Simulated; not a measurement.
# Ag: single points about a listed cell, part 2 of 2

Aim: see how energy, forces, stress and gap of Ag answer to further strains and shifts, distortions that keep the symmetry, other functionals. Nothing is relaxed unless a step says so.

DFT PBEsol, scalar-relativistic, plane waves, PAW.

## Step 4: A distortion that keeps the symmetry

The change: strain xx, yy, zz, yz, xz, xy = -1.6, -1.6, -0.1, +0.0, +0.0, +0.0 %; atoms moved by 0.10 Å root mean square, at most 0.12 Å.

input.yaml reads:

```yaml
crystal:
  lattice:
    - [1.4496404439, 0.8369503004, 7.1982378615]
    - [-1.4496404439, 0.8369503004, 7.1982378615]
    - [0.0, -1.673900601, 7.1982378615]
  atoms:
    - { symbol: Ag, position: [0.0, 0.0, 0.0] }
    - { symbol: Ag, position: [0.7833854556, 0.7833854556, 0.7833854556] }
    - { symbol: Ag, position: [0.2166145444, 0.2166145444, 0.2166145444] }
basis:
  ecutwfc: 420
kpoints:
  mp_grid: { grid: [18, 18, 18] }
hamiltonian:
  xc: pbesol
scf:
  occupations: { method: gaussian, width: 0.1 }
output:
  forces: true
  stress: true
  eigenvalues: true
```

The program printed:

```text
Warning: RAYON_NUM_THREADS=1 ignored (pool sized by the plan → 1); use --threads N
basis.fft_grid_basis auto: the FFT boxes are laid along the combinations [[1, 0, -1], [0, 1, -1], [0, 0, 1]] of the cell's own vectors, 2.899, 2.899 and 7.390 Å long. The dense box has 20×20×50 points. Along the cell's own vectors, as sized, it would have 50×50×50, 6.25 times as many. Of the 12 symmetry operations that the crystal satisfies within crystal.symmetry.tolerance (time reversal apart; of a slab, those that keep its plane) the dense box along the cell's own vectors carries 12, and the one as laid loses 8 of those. basis.fft_grid_basis: typed keeps the cell's own vectors: state it where this run's energies or levels are differenced outside the engine with another run's, or held beside a run that keeps those vectors.
Engine: dft, aarch64-unknown-linux-gnu
Pseudopotentials: kind: paw
Pseudopotential: Ag, paw, valence charge 19, recommended cutoff 420 eV (normal), Ag.paw
Functional definition: PBEsol
  exchange = pbesol_x
  correlation = pbesol_c
Crystal: 3 atoms, lattice volume = 52.401 Å³
Basis set: ecut = 420 eV, 1015 PW (Γ), FFT grids on a1−a3, a2−a3, a3, exchange–correlation on 40×40×100 points (8 copies of the dense FFT grid, shifted against one another)
Bands: 35, of which v1, the nominal top of the filled ones, is band 29 counted from 1 (28 counted from 0)
Symmetry: 12 space group operations
Space group: R-3m (ITA 166), of the structure as read, at distance tolerance 3.7e-5 Å
k-points: 580 of 5832
Non-local potential: Ag, projectors of the file, l = 0: 3, l = 1: 2, l = 2: 2, l = 3: 1
PAW form: soft (Blöchl's): semilocal exchange-correlation on the pseudo side does not see the compensation charge
PAW frozen core: Ag, regenerated for the run's functional, and the local potential with it (the file was generated under x = pbe(κ = 0.804, μ = 0.2195149727645171), c = pbe(β = 0.06672455060314922))
PAW one-centre angular grid: Ag, 590 points (default); XC on 64 Gauss nodes
Initial density: superposition of atomic densities (neutral atoms: chi_scale 0, normalization atom), corrected by the library's trained network
Initial wavefunctions: pseudopotential atomic-orbital guess
Functional: x = pbesol(κ = 0.804, μ = 0.12345679012345678), c = pbesol(β = 0.046)
SCF iter   1: F=—  HF=-22566.581015 eV  |F-HF|=—  |Δ(HF+E_count)|=         —  Δρ=9.86e-3  dr2=5.07e-2  ethr=1.77e-3  ⟨swp⟩=5.4  Hψ=68666  notcnv=0  defer=213
preconditioner: auto → Kerker (q_TF=auto, 2.767 Å⁻¹)  [metal: Δε(μ)=0.014 eV  Ē_g=11.397 eV  σ=0.100 eV  W_gap=0.08  n_scr=24 (ndim 8)  ℏωp=29.5 eV  f_vac=0.000  D(μ)=0.81/eV (n_scr^D=2)]
SCF iter   2: F=—  HF=-22566.568717 eV  |F-HF|=—  |Δ(HF+E_count)|=   1.23e-2  Δρ=2.68e-3  dr2=5.27e-3  ethr=8.90e-5  ⟨swp⟩=2.7  Hψ=37122  notcnv=0  defer=227
SCF iter   3: F=—  HF=-22566.567637 eV  |F-HF|=—  |Δ(HF+E_count)|=   1.08e-3  Δρ=1.12e-3  dr2=1.27e-3  ethr=9.24e-6  ⟨swp⟩=2.3  Hψ=27537  notcnv=0  defer=227
SCF iter   4: F=—  HF=-22566.567448 eV  |F-HF|=—  |Δ(HF+E_count)|=   1.89e-4  Δρ=2.33e-4  dr2=1.33e-4  ethr=2.23e-6  ⟨swp⟩=1.3  Hψ=21433  notcnv=0  defer=227
SCF iter   5: F=—  HF=-22566.567427 eV  |F-HF|=—  |Δ(HF+E_count)|=   2.08e-5  Δρ=1.18e-4  dr2=1.98e-5  ethr=2.33e-7  ⟨swp⟩=2.6  Hψ=33620  notcnv=0  defer=227
SCF iter   6: F=—  HF=-22566.567410 eV  |F-HF|=—  |Δ(HF+E_count)|=   1.76e-5  Δρ=5.43e-5  dr2=1.26e-6  ethr=3.47e-8  ⟨swp⟩=2.2  Hψ=28534  notcnv=0  defer=227
SCF iter   7: F=-22566.567409 eV  HF=-22566.567409 eV  |F-HF|=4.03e-8  |Δ(HF+E_count)|=   2.77e-7  Δρ=1.17e-5  dr2=9.01e-8  ethr=1.75e-10  ⟨swp⟩=6.9  Hψ=92815  notcnv=0
SCF 1 converged in 7 iterations: F = -22566.567409 eV  dr2 = 9.01e-8
SCF converged after 7 iterations
Free energy (F): -22566.567409 eV
Harris-Foulkes:  -22566.567409 eV  (|F-HF|=4.03e-8)
Internal energy: -22566.563235 eV  (E = F + TS)
E sigma→0 (E₀):  -22566.565322 eV
Entropy (-TS):   -0.004175 eV (-1.392 meV/atom)
Fermi energy:    16.609081 eV
--- Per-component energies (eV) ---
  E_band       = -737.469867
  E_kinetic    = 1581.250118
  E_local      = -6797.176319  (includes V_loc(G=0)·N_el)
  E_nonlocal   = 247.908401
  E_hartree    = 3083.422490
  E_xc         = -550.504887
  E_vxc        = -702.367920  (∫ρ·V_xc dr)
  E_paw        = -11503.842625  (= ΣΔE_a)
  E_vpaw       = -1233.909464  (= ΣTr[D̂ρ^β])
  E_aug_tail   = 0.000881  (compensation charges beyond the density's cutoff)
  E_ewald      = -8628.589511
  E_core_change = 0.968217  (= ΣΔE_core)
  E_smearing   = -0.004175  (= −TS)
  E_closure    = -0.000000  (closes the sum)
  Σ components = -22566.567409   (vs F -22566.567409, Δ=0.00e0)
--- Forces (eV/Å), atoms counted from 1 ---
  atom   1  Ag    -0.00000000     0.00000000     0.00000000
  atom   2  Ag     0.00000000     0.00000000    -1.16477801
  atom   3  Ag    -0.00000000    -0.00000000     1.16477801
  max |Σ_I F_I| component: 2.31e-18 eV/Å
--- Stress (GPa, compression-positive) ---
       -2.909172      -0.000000      -0.000000
       -0.000000      -2.909172      -0.000000
       -0.000000      -0.000000      -2.618539
  P = ⅓ Tr σ = -2.8123 GPa (-28.123 kbar)
--- Band table (eV; the first three rows and the last of 580) ---
  k-point 0: bands = ["-75.2083", "-75.1887", "-75.0713", "-38.7863", "-38.6530", "-38.6486", "-38.6486", "-38.6201", "-38.6201", "-38.5478", "-38.5133", "-38.5133", "8.9174", "10.2824", "10.5683", "11.8884", "11.8884", "11.9038", "11.9038", "11.9378", "12.2600", "12.2600", "12.7431", "12.7431", "13.3438", "13.3672", "13.4511", "13.4511", "13.5472", "13.5472", "23.5619", "24.6695", "32.1618", "32.1710", "33.6740"]
  k-point 1: bands = ["-75.2079", "-75.1885", "-75.0709", "-38.7853", "-38.6608", "-38.6498", "-38.6444", "-38.6234", "-38.6208", "-38.5478", "-38.5169", "-38.5142", "9.0036", "10.3406", "10.6352", "11.8075", "11.8448", "11.9158", "11.9509", "12.0226", "12.2310", "12.3010", "12.7030", "12.7259", "12.9266", "13.0680", "13.4472", "13.5565", "13.8333", "13.9872", "23.5955", "24.7654", "32.0255", "32.1097", "33.4239"]
  k-point 2: bands = ["-75.2065", "-75.1879", "-75.0700", "-38.7825", "-38.6746", "-38.6532", "-38.6413", "-38.6329", "-38.6227", "-38.5479", "-38.5273", "-38.5169", "9.2547", "10.5005", "10.8201", "11.6689", "11.7268", "11.9941", "12.0811", "12.1138", "12.1581", "12.4194", "12.4878", "12.6163", "12.6900", "12.8168", "13.4383", "13.5785", "14.2408", "14.5883", "23.7026", "25.0452", "31.0017", "31.6674", "32.8067"]
  k-point 579: bands = ["-75.2083", "-75.1887", "-75.0712", "-38.7914", "-38.6487", "-38.6487", "-38.6397", "-38.6199", "-38.6199", "-38.5559", "-38.5134", "-38.5134", "9.4610", "9.9344", "10.3071", "11.7721", "11.8567", "11.8567", "11.9587", "11.9587", "11.9746", "12.1993", "12.1993", "12.8828", "12.8828", "13.2113", "13.2113", "13.6854", "13.6854", "16.1937", "19.8004", "29.3742", "31.3970", "32.1070", "33.0370"]
```

Run time: 37 s. Hardware: 1 thread of an Arm CPU, shared host; peak memory 0.86 GiB.

## Step 5: All points side by side

This closing draws on all 2 parts.

```
step                                  case  energy (meV/atom)  pressure (GPa)  largest force (eV/Å)  gap on the mesh (eV)
   2   functional and cell changed: r2SCAN                n/a            -6.6                  0.00                  0.00
   3       a change within the space group               +0.0             5.4                  0.98                  0.00
   4  a distortion that keeps the symmetry               +5.9            -2.8                  1.16                  0.00
```

Energies are counted from step 3, with the smearing taken to zero. Other atoms or functionals have another zero of energy (n/a). A gap of 0.00 means none on the mesh at this level.

**Reading.** Among the distorted cells of the listed formula and level the largest force, 1.16 eV/Å, comes in step 4, shared by 2 atoms. The distorted cells of the listed formula and level show no gap on the mesh.
